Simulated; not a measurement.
**GaPHCl+ (doublet): wave-function methods side by side, cc-pVDZ**

How much of the correlation energy of GaPHCl+ (doublet) does each wave-function method recover here?

Computed with an electronic-structure code, Gaussian basis. Level: cc-pVDZ, core rule «outside noble gas», up to 24 orbitals frozen.

The runs, in order: UHF; CCSD(T) on ROHF; CCSD(T) on UHF; BCCD(T) on ROHF; CISD as a restricted active space (open shells left free, so some higher excitations enter); CCSDT(Q) on ROHF; CCSDT(Q) on UHF.

4 further runs of the same task are left out: 1 for a known fault of the program, 3 set aside as unsound or not needed. Runs told in other sessions of the task aren't counted.

## 1. The geometry

The geometry is a PBE0/def2-TZVP stationary point (not a proven minimum) of the parent state, kept for this charge and spin. No spin-orbit coupling is included. The filled d shell of Ga may be among the frozen orbitals whatever the setting's name suggests.

4 atoms, charge 1, spin multiplicity 2.

Atoms are counted from 1 here; the program's logs count them from 0.

Bond lengths: Cl1–Ga2 2.156 Å, Ga2–P3 2.315 Å, Ga2–H4 1.561 Å. Angles: Cl1–Ga2–P3 115.3°, Cl1–Ga2–H4 115.3°, P3–Ga2–H4 129.4°.

In the tables R marks a restricted open-shell determinant and U an unrestricted one; energies count from the table's Hartree-Fock row.

## 2. UHF

The input, in.yaml:

```yaml
crystal:
  periodic: [false, false, false]
  atoms:
    - {symbol: Cl, position_ang: [0.000000, -0.627156, 1.777412]}
    - {symbol: Ga, position_ang: [0.000000, 0.566923, -0.017738]}
    - {symbol: P, position_ang: [0.000000, -0.627024, -2.001300]}
    - {symbol: H, position_ang: [0.000000, 2.111491, 0.208287]}
basis:
  gaussian: {orbitals: cc-pVDZ}
total_charge: 1
magnetization: {spin_polarized: true, initial_magnetization: 1}
hamiltonian: {xc: hf}
output: {orbitals: {seedname: orbitals}}
```

The run is started by

```bash
> dft run in.yaml --threads 1 --pin off --events-out ev --progress --plain --max-ram 2560MiB --backend cpu
```

Standard output:

```text
Functional definition: HF
  name "HF"
  cite "Fock, Z. Phys. 61, 126 (1930) doi:10.1007/BF01340294"
  parent pbe
  exchange = exact_x
  correlation = 0
752 factors; integrals over basis functions are off by at most 8.4e-4 eV
mean field evaluation 1: about -74113.1935 eV, gradient 2.0e1 eV
mean field evaluation 2: about -74113.2008 eV, gradient 2.0e1 eV
mean field evaluation 4: about -74116.5750 eV, gradient 1.9e0 eV
mean field evaluation 8: about -74116.6391 eV, gradient 1.4e-1 eV
mean field evaluation 16: about -74116.8904 eV, gradient 2.4e-1 eV
mean field evaluation 32: about -74116.8327 eV, gradient 2.0e-1 eV
mean field evaluation 64: about -74116.8695 eV, gradient 6.2e-1 eV
mean field evaluation 96: about -74112.8234 eV, gradient 9.1e0 eV
mean field evaluation 128: about -74114.7547 eV, gradient 3.0e0 eV
mean field evaluation 160: about -74116.1904 eV, gradient 1.7e0 eV
mean field evaluation 192: about -74116.8906 eV, gradient 1.8e-3 eV
mean field evaluation 224: about -74115.6593 eV, gradient 6.2e-1 eV
mean field evaluation 256: about -74115.4604 eV, gradient 1.0e1 eV
mean field evaluation 288: about -74116.6416 eV, gradient 5.4e-2 eV
mean field evaluation 320: about -74112.5441 eV, gradient 7.4e0 eV
mean field -74116.89237725 eV, -2723.7455566298 hartree, gradient 5.3e-6 eV, S^2 1.410882; 8 other end points of the search recorded, 0 dependent functions left out
reference -74116.89237725 eV, -2723.7455566298 hartree; 32, 31 occupied and 36, 37 virtual orbitals, 752 factors
Total energy: -74116.89237725 eV, -2723.7455566298 hartree
```

It took 14 s on 1 thread of AMD EPYC 7R13, shared host.

From the report: ⟨S²⟩ of the determinant 1.411 (pure doublet: 0.75). The determinant of HF (⟨S²⟩ 1.41) is far from a pure spin state, so its energy mixes those of several spin states; that is harmless only where they are near-degenerate.

## 3. CCSD(T) on ROHF

in.yaml: that of step 2 with these lines changed.

```diff
@@ -10,4 +10,4 @@
 total_charge: 1
-magnetization: {spin_polarized: true, initial_magnetization: 1}
-hamiltonian: {xc: hf}
-output: {orbitals: {seedname: orbitals}}
+magnetization: {spin_polarized: false, initial_magnetization: 1}
+correlation: {method: ccsd_t, electrons: outside_noble_gas}
+output: {forces: true}
```

Same command.

Standard output:

```text
Functional definition: HF
  name "HF"
  cite "Fock, Z. Phys. 61, 126 (1930) doi:10.1007/BF01340294"
  parent pbe
  exchange = exact_x
  correlation = 0
752 factors; integrals over basis functions are off by at most 8.4e-4 eV
mean field evaluation 1: about -74113.1347 eV, gradient 2.7e1 eV
mean field evaluation 2: about -74113.1420 eV, gradient 2.7e1 eV
mean field evaluation 4: about -74115.8360 eV, gradient 1.2e1 eV
mean field evaluation 8: about -74116.5239 eV, gradient 2.9e-1 eV
mean field evaluation 16: about -74107.6839 eV, gradient 3.9e1 eV
mean field evaluation 32: about -74116.5276 eV, gradient 5.4e-5 eV
mean field evaluation 64: about -74116.5257 eV, gradient 2.9e-1 eV
mean field evaluation 96: about -74110.9764 eV, gradient 9.5e0 eV
mean field evaluation 128: about -74113.0638 eV, gradient 6.9e-1 eV
mean field evaluation 160: about -74113.2098 eV, gradient 2.9e0 eV
mean field evaluation 192: about -74114.2054 eV, gradient 1.1e-1 eV
mean field evaluation 224: about -74114.2046 eV, gradient 9.8e-2 eV
mean field evaluation 256: about -74114.2067 eV, gradient 1.7e-1 eV
mean field evaluation 288: about -74104.8145 eV, gradient 4.4e0 eV
mean field evaluation 320: about -74111.3387 eV, gradient 1.9e1 eV
mean field evaluation 352: about -74113.7119 eV, gradient 5.6e0 eV
mean field evaluation 384: about -74114.2057 eV, gradient 1.3e-1 eV
mean field evaluation 416: about -74114.2221 eV, gradient 4.6e-1 eV
mean field -74116.52758379 eV, -2723.7321507176 hartree, gradient 2.0e-6 eV, S^2 0.750000; 11 other end points of the search recorded, 0 dependent functions left out
mean field evaluation 448: about -74116.6416 eV, gradient 5.3e-2 eV
mean field evaluation 480: about -74113.1928 eV, gradient 2.0e1 eV
mean field evaluation 512: about -74116.7396 eV, gradient 6.2e-1 eV
mean field evaluation 544: about -74116.8632 eV, gradient 1.4e0 eV
mean field evaluation 576: about -74116.6412 eV, gradient 2.4e-2 eV
mean field evaluation 608: about -74116.0477 eV, gradient 5.1e-1 eV
determinant -74116.52758379 eV, -2723.7321507176 hartree, with singles and doubles -74124.74979382 eV, -2724.0343113630 hartree
determinant -74116.28944188 eV, -2723.7233991637 hartree, with singles and doubles -74124.49953474 eV, -2724.0251145115 hartree
determinant -74114.87156856 eV, -2723.6712932802 hartree, with singles and doubles -74123.35642268 eV, -2723.9831059178 hartree
determinant -74113.29322795 eV, -2723.6132903326 hartree, with singles and doubles -74121.49625615 eV, -2723.9147460587 hartree
determinant -74113.05972025 eV, -2723.6047090829 hartree, with singles and doubles -74121.89942443 eV, -2723.9295622198 hartree
determinant -74116.52758379 eV, -2723.7321507176 hartree, with singles and doubles -74124.75904250 eV, -2724.0346512458 hartree
determinant -74116.28944188 eV, -2723.7233991637 hartree, with singles and doubles -74124.50216815 eV, -2724.0252112874 hartree
unrestricted determinant -74116.89237725 eV, -2723.7455566298 hartree, S^2 1.4109
24 core orbitals not correlated: weight in the atoms' cores, before any rotation towards them, 0.991 or more for the frozen orbitals, at most 0.011 for the correlated occupied ones
reference -74116.52758379 eV, -2723.7321507176 hartree; 8, 7 occupied and 36, 37 virtual orbitals, 752 factors
second order -6.95072006 eV of doubles, -0.07101436 eV of singles
cycle   1  -8.23142676 eV  change    3.2e-5 eV  update   1.9e-5
cycle   2  -8.23141956 eV  change    7.2e-6 eV  update   9.5e-6
cycle   3  -8.23141189 eV  change    7.7e-6 eV  update   6.7e-6
cycle   4  -8.23140782 eV  change    4.1e-6 eV  update   3.6e-6
cycle   5  -8.23140672 eV  change    1.1e-6 eV  update   2.0e-6
cycle   6  -8.23140709 eV  change   -3.7e-7 eV  update   1.6e-6
cycle   7  -8.23140718 eV  change   -8.9e-8 eV  update   1.5e-6
cycle   1  -8.23140680 eV  update   1.5e-6
cycle   2  -8.23140656 eV  change    2.3e-7 eV  update   1.5e-6
cycle   3  -8.23140643 eV  change    1.3e-7 eV  update   1.5e-6
cycle   4  -8.23140614 eV  change    2.9e-7 eV  update   1.4e-6
cycle   5  -8.23140540 eV  change    7.3e-7 eV  update   1.4e-6
cycle   6  -8.23140153 eV  change    3.9e-6 eV  update   1.4e-6
cycle   7  -8.23139459 eV  change    6.9e-6 eV  update   1.2e-6
cycle   8  -8.23139013 eV  change    4.5e-6 eV  update   7.7e-7
cycle   9  -8.23138793 eV  change    2.2e-6 eV  update   5.5e-7
cycle  10  -8.23138587 eV  change    2.1e-6 eV  update   4.3e-7
cycle  11  -8.23138388 eV  change    2.0e-6 eV  update   3.0e-7
cycle  12  -8.23138314 eV  change    7.4e-7 eV  update   1.4e-7
cycle  13  -8.23138298 eV  change    1.6e-7 eV  update   7.6e-8
perturbative correction -0.22885255 eV, -0.0084101760 hartree
the calculation of the forces begins
Total energy: -74124.98781932 eV, -2724.0430586386 hartree
Atom 0 at     0.000000    -0.627156     1.777412 Å, force     0.000000    -0.136557    -0.744653 eV/Å
Atom 1 at     0.000000     0.566923    -0.017738 Å, force     0.000000     0.995155     2.795551 eV/Å
Atom 2 at     0.000000    -0.627024    -2.001300 Å, force     0.000000    -0.965757    -1.450894 eV/Å
Atom 3 at     0.000000     2.111491     0.208287 Å, force    -0.000000     0.107159    -0.600004 eV/Å
Dipole moment:    -0.000000     0.044088    -1.037183 e Å
```

Run time: 69 s. Hardware: 1 thread of AMD EPYC 7R13, shared host; peak memory 0.29 GiB.

From the report: correlation -8.4602 eV; T1 0.063; largest double amplitude 0.07.

## 4. CCSD(T) on UHF

in.yaml: that of step 3 with these lines changed.

```diff
@@ -10,3 +10,3 @@
 total_charge: 1
-magnetization: {spin_polarized: false, initial_magnetization: 1}
+magnetization: {spin_polarized: true, initial_magnetization: 1}
 correlation: {method: ccsd_t, electrons: outside_noble_gas}
```

Launched as before.

Standard output:

```text
Functional definition: HF
  name "HF"
  cite "Fock, Z. Phys. 61, 126 (1930) doi:10.1007/BF01340294"
  parent pbe
  exchange = exact_x
  correlation = 0
752 factors; integrals over basis functions are off by at most 8.4e-4 eV
mean field evaluation 1: about -74113.1935 eV, gradient 2.0e1 eV
mean field evaluation 2: about -74113.2008 eV, gradient 2.0e1 eV
mean field evaluation 4: about -74116.5750 eV, gradient 1.9e0 eV
mean field evaluation 8: about -74116.6391 eV, gradient 1.4e-1 eV
mean field evaluation 16: about -74116.8904 eV, gradient 2.4e-1 eV
mean field evaluation 32: about -74116.6416 eV, gradient 5.4e-2 eV
mean field evaluation 64: about -74116.8904 eV, gradient 3.0e-3 eV
mean field evaluation 96: about -74113.8610 eV, gradient 1.2e1 eV
mean field evaluation 128: about -74116.8640 eV, gradient 1.4e0 eV
mean field evaluation 160: about -74116.4079 eV, gradient 3.2e-2 eV
mean field evaluation 192: about -74116.6143 eV, gradient 9.3e-1 eV
mean field evaluation 224: about -74113.2191 eV, gradient 1.5e1 eV
mean field evaluation 256: about -74116.0394 eV, gradient 5.4e-1 eV
mean field evaluation 288: about -74116.0019 eV, gradient 8.1e-1 eV
mean field evaluation 320: about -74115.8896 eV, gradient 2.7e0 eV
mean field evaluation 352: about -74114.7547 eV, gradient 3.0e0 eV
mean field evaluation 384: about -74116.7503 eV, gradient 1.4e-1 eV
mean field evaluation 416: about -74116.3930 eV, gradient 4.0e-1 eV
mean field evaluation 448: about -74115.1530 eV, gradient 2.2e-1 eV
mean field evaluation 480: about -74115.1564 eV, gradient 1.9e-1 eV
mean field evaluation 512: about -74115.1666 eV, gradient 4.1e-1 eV
mean field evaluation 544: about -74116.7978 eV, gradient 2.2e-1 eV
mean field evaluation 576: about -74112.8341 eV, gradient 1.4e1 eV
mean field evaluation 608: about -74114.3101 eV, gradient 2.1e-1 eV
mean field evaluation 640: about -74114.3067 eV, gradient 3.1e-1 eV
mean field evaluation 672: about -74116.3105 eV, gradient 4.8e-4 eV
mean field evaluation 704: about -74116.2742 eV, gradient 1.5e0 eV
mean field evaluation 736: about -74116.3105 eV, gradient 1.1e-3 eV
mean field evaluation 768: about -74116.3004 eV, gradient 3.7e-2 eV
mean field -74116.89237725 eV, -2723.7455566298 hartree, gradient 1.5e-6 eV, S^2 1.410880; 22 other end points of the search recorded, 0 dependent functions left out
determinant -74116.89237725 eV, -2723.7455566298 hartree, with singles and doubles -74124.73291837 eV, -2724.0336912015 hartree
determinant -74116.89061500 eV, -2723.7454918686 hartree, with singles and doubles -74124.73538651 eV, -2724.0337819042 hartree
determinant -74116.74581234 eV, -2723.7401704687 hartree, with singles and doubles -74124.55548309 eV, -2724.0271705752 hartree
determinant -74116.40793459 eV, -2723.7277536906 hartree, with singles and doubles -74124.50256640 eV, -2724.0252259229 hartree
determinant -74116.31050675 eV, -2723.7241732835 hartree, with singles and doubles -74124.22201375 eV, -2724.0149158031 hartree
determinant -74115.57058827 eV, -2723.6969817809 hartree, with singles and doubles -74123.08220711 eV, -2723.9730286818 hartree
determinant -74115.50040531 eV, -2723.6944026045 hartree, with singles and doubles -74123.71936397 eV, -2723.9964437644 hartree
determinant -74115.05485720 eV, -2723.6780290137 hartree, with singles and doubles -74122.65713975 eV, -2723.9574077442 hartree
determinant -74116.89237725 eV, -2723.7455566298 hartree, with singles and doubles -74124.75501894 eV, -2724.0345033826 hartree
determinant -74116.89061500 eV, -2723.7454918686 hartree, with singles and doubles -74124.75710355 eV, -2724.0345799905 hartree
determinant -74116.74581234 eV, -2723.7401704687 hartree, with singles and doubles -74124.57893802 eV, -2724.0280325279 hartree
determinant -74116.40793459 eV, -2723.7277536906 hartree, with singles and doubles -74124.50551424 eV, -2724.0253342540 hartree
determinant -74116.31050675 eV, -2723.7241732835 hartree, with singles and doubles -74124.30564552 eV, -2724.0179892140 hartree
24 core orbitals not correlated: weight in the atoms' cores, before any rotation towards them, 0.991 or more for the frozen orbitals, at most 0.011 for the correlated occupied ones
reference -74116.89061500 eV, -2723.7454918686 hartree; 8, 7 occupied and 36, 37 virtual orbitals, 752 factors
second order -6.62423754 eV of doubles, -0.00000000 eV of singles
cycle   1  -7.86649147 eV  change   -2.9e-6 eV  update   5.3e-6
cycle   2  -7.86649314 eV  change   -1.7e-6 eV  update   4.7e-6
cycle   3  -7.86649619 eV  change   -3.1e-6 eV  update   4.2e-6
cycle   4  -7.86649510 eV  change    1.1e-6 eV  update   3.3e-6
cycle   5  -7.86649365 eV  change    1.5e-6 eV  update   2.9e-6
cycle   6  -7.86649513 eV  change   -1.5e-6 eV  update   2.5e-6
cycle   7  -7.86649737 eV  change   -2.2e-6 eV  update   2.0e-6
cycle   8  -7.86649773 eV  change   -3.6e-7 eV  update   1.5e-6
cycle   9  -7.86649813 eV  change   -4.0e-7 eV  update   1.1e-6
cycle  10  -7.86649891 eV  change   -7.7e-7 eV  update   8.6e-7
cycle  11  -7.86649976 eV  change   -8.5e-7 eV  update   5.9e-7
cycle  12  -7.86650048 eV  change   -7.2e-7 eV  update   3.8e-7
cycle  13  -7.86650075 eV  change   -2.7e-7 eV  update   2.5e-7
cycle  14  -7.86650077 eV  change   -2.1e-8 eV  update   1.8e-7
cycle  15  -7.86650077 eV  change   8.8e-10 eV  update   1.4e-7
cycle  16  -7.86650069 eV  change    8.0e-8 eV  update   1.1e-7
cycle  17  -7.86650067 eV  change    1.7e-8 eV  update   7.7e-8
cycle  18  -7.86650066 eV  change    1.3e-8 eV  update   6.0e-8
perturbative correction -0.22809629 eV, -0.0083823839 hartree
the calculation of the forces begins
Total energy: -74124.98521195 eV, -2724.0429628196 hartree
Atom 0 at     0.000000    -0.627156     1.777412 Å, force    -0.000000    -0.202248    -0.571104 eV/Å
Atom 1 at     0.000000     0.566923    -0.017738 Å, force     0.000000     0.959477     2.171504 eV/Å
Atom 2 at     0.000000    -0.627024    -2.001300 Å, force    -0.000000    -0.836664    -1.133625 eV/Å
Atom 3 at     0.000000     2.111491     0.208287 Å, force    -0.000000     0.079436    -0.466776 eV/Å
Dipole moment:     0.000000    -0.035389    -1.278090 e Å
```

Run time: 88 s. Hardware: 1 thread of AMD EPYC 7R13, shared host; peak memory 0.26 GiB.

From the report: ⟨S²⟩ of the determinant 1.405 (pure doublet: 0.75); correlation -8.0946 eV; T1 0.042; largest double amplitude 0.06. 

## 5. BCCD(T) on ROHF

in.yaml: that of step 4 with these lines changed.

```diff
@@ -10,4 +10,3 @@
 total_charge: 1
-magnetization: {spin_polarized: true, initial_magnetization: 1}
-correlation: {method: ccsd_t, electrons: outside_noble_gas}
-output: {forces: true}
+magnetization: {spin_polarized: false, initial_magnetization: 1}
+correlation: {method: bccd_t, electrons: outside_noble_gas}
```

The command is unchanged.

Standard output:

```text
Functional definition: HF
  name "HF"
  cite "Fock, Z. Phys. 61, 126 (1930) doi:10.1007/BF01340294"
  parent pbe
  exchange = exact_x
  correlation = 0
752 factors; integrals over basis functions are off by at most 8.4e-4 eV
mean field evaluation 1: about -74113.1347 eV, gradient 2.7e1 eV
mean field evaluation 2: about -74113.1420 eV, gradient 2.7e1 eV
mean field evaluation 4: about -74115.8360 eV, gradient 1.2e1 eV
mean field evaluation 8: about -74116.5239 eV, gradient 2.9e-1 eV
mean field evaluation 16: about -74107.6839 eV, gradient 3.9e1 eV
mean field evaluation 32: about -74116.5276 eV, gradient 5.4e-5 eV
mean field evaluation 64: about -74116.5257 eV, gradient 2.9e-1 eV
mean field evaluation 96: about -74110.9764 eV, gradient 9.5e0 eV
mean field evaluation 128: about -74113.0638 eV, gradient 6.9e-1 eV
mean field evaluation 160: about -74113.2098 eV, gradient 2.9e0 eV
mean field evaluation 192: about -74114.2054 eV, gradient 1.1e-1 eV
mean field evaluation 224: about -74114.2046 eV, gradient 9.8e-2 eV
mean field evaluation 256: about -74114.2067 eV, gradient 1.7e-1 eV
mean field evaluation 288: about -74104.8145 eV, gradient 4.4e0 eV
mean field evaluation 320: about -74111.3387 eV, gradient 1.9e1 eV
mean field evaluation 352: about -74113.7119 eV, gradient 5.6e0 eV
mean field evaluation 384: about -74114.2057 eV, gradient 1.3e-1 eV
mean field evaluation 416: about -74114.2221 eV, gradient 4.6e-1 eV
mean field -74116.52758379 eV, -2723.7321507176 hartree, gradient 2.0e-6 eV, S^2 0.750000; 11 other end points of the search recorded, 0 dependent functions left out
mean field evaluation 448: about -74116.6416 eV, gradient 5.3e-2 eV
mean field evaluation 480: about -74113.1928 eV, gradient 2.0e1 eV
mean field evaluation 512: about -74116.7396 eV, gradient 6.2e-1 eV
mean field evaluation 544: about -74116.8632 eV, gradient 1.4e0 eV
mean field evaluation 576: about -74116.6412 eV, gradient 2.4e-2 eV
mean field evaluation 608: about -74116.0477 eV, gradient 5.1e-1 eV
determinant -74116.52758379 eV, -2723.7321507176 hartree, with singles and doubles -74124.74979382 eV, -2724.0343113630 hartree
determinant -74116.28944188 eV, -2723.7233991637 hartree, with singles and doubles -74124.49953474 eV, -2724.0251145115 hartree
determinant -74114.87156856 eV, -2723.6712932802 hartree, with singles and doubles -74123.35642268 eV, -2723.9831059178 hartree
determinant -74113.29322795 eV, -2723.6132903326 hartree, with singles and doubles -74121.49625615 eV, -2723.9147460587 hartree
determinant -74113.05972025 eV, -2723.6047090829 hartree, with singles and doubles -74121.89942443 eV, -2723.9295622198 hartree
determinant -74116.52758379 eV, -2723.7321507176 hartree, with singles and doubles -74124.75904250 eV, -2724.0346512458 hartree
determinant -74116.28944188 eV, -2723.7233991637 hartree, with singles and doubles -74124.50216815 eV, -2724.0252112874 hartree
unrestricted determinant -74116.89237725 eV, -2723.7455566298 hartree, S^2 1.4109
24 core orbitals not correlated: weight in the atoms' cores, before any rotation towards them, 0.991 or more for the frozen orbitals, at most 0.011 for the correlated occupied ones
reference -74116.52758379 eV, -2723.7321507176 hartree; 8, 7 occupied and 36, 37 virtual orbitals, 752 factors
second order -6.95072006 eV of doubles, -0.07101436 eV of singles
cycle   1  -8.24688813 eV  change   -1.5e-2 eV  update   2.6e-2
cycle   2  -8.23428957 eV  change    1.3e-2 eV  update   1.0e-2
cycle   3  -8.22157076 eV  change    1.3e-2 eV  update   5.3e-3
cycle   4  -8.21740228 eV  change    4.2e-3 eV  update   4.1e-3
cycle   5  -8.21668019 eV  change    7.2e-4 eV  update   2.6e-3
cycle   6  -8.21696184 eV  change   -2.8e-4 eV  update   2.1e-3
cycle   7  -8.21654849 eV  change    4.1e-4 eV  update   1.7e-3
cycle   8  -8.21579328 eV  change    7.6e-4 eV  update   1.4e-3
cycle   9  -8.21558122 eV  change    2.1e-4 eV  update   1.3e-3
cycle  10  -8.21544574 eV  change    1.4e-4 eV  update   1.2e-3
cycle  11  -8.21539628 eV  change    4.9e-5 eV  update   1.1e-3
cycle  12  -8.21594754 eV  change   -5.5e-4 eV  update   1.0e-3
cycle  13  -8.21623001 eV  change   -2.8e-4 eV  update   8.9e-4
cycle  14  -8.21593167 eV  change    3.0e-4 eV  update   7.2e-4
cycle  15  -8.21577821 eV  change    1.5e-4 eV  update   5.3e-4
cycle  16  -8.21510427 eV  change    6.7e-4 eV  update   3.3e-4
cycle  17  -8.21548168 eV  change   -3.8e-4 eV  update   2.2e-4
cycle  18  -8.21524425 eV  change    2.4e-4 eV  update   1.6e-4
cycle  19  -8.21505094 eV  change    1.9e-4 eV  update   1.2e-4
cycle  20  -8.21530810 eV  change   -2.6e-4 eV  update   8.2e-5
cycle  21  -8.21523076 eV  change    7.7e-5 eV  update   6.3e-5
cycle  22  -8.21508944 eV  change    1.4e-4 eV  update   4.5e-5
cycle  23  -8.21509920 eV  change   -9.8e-6 eV  update   3.3e-5
cycle  24  -8.21509676 eV  change    2.4e-6 eV  update   2.4e-5
cycle  25  -8.21508924 eV  change    7.5e-6 eV  update   1.7e-5
perturbative correction -0.24452450 eV, -0.0089861096 hartree
Total energy: -74124.98719753 eV, -2724.0430357884 hartree
```

Run time: 55 s. Hardware: 1 thread of AMD EPYC 7R13, shared host.

From the report: correlation -8.4596 eV; largest double amplitude 0.06.

(Part 1 of 2 ends here.)
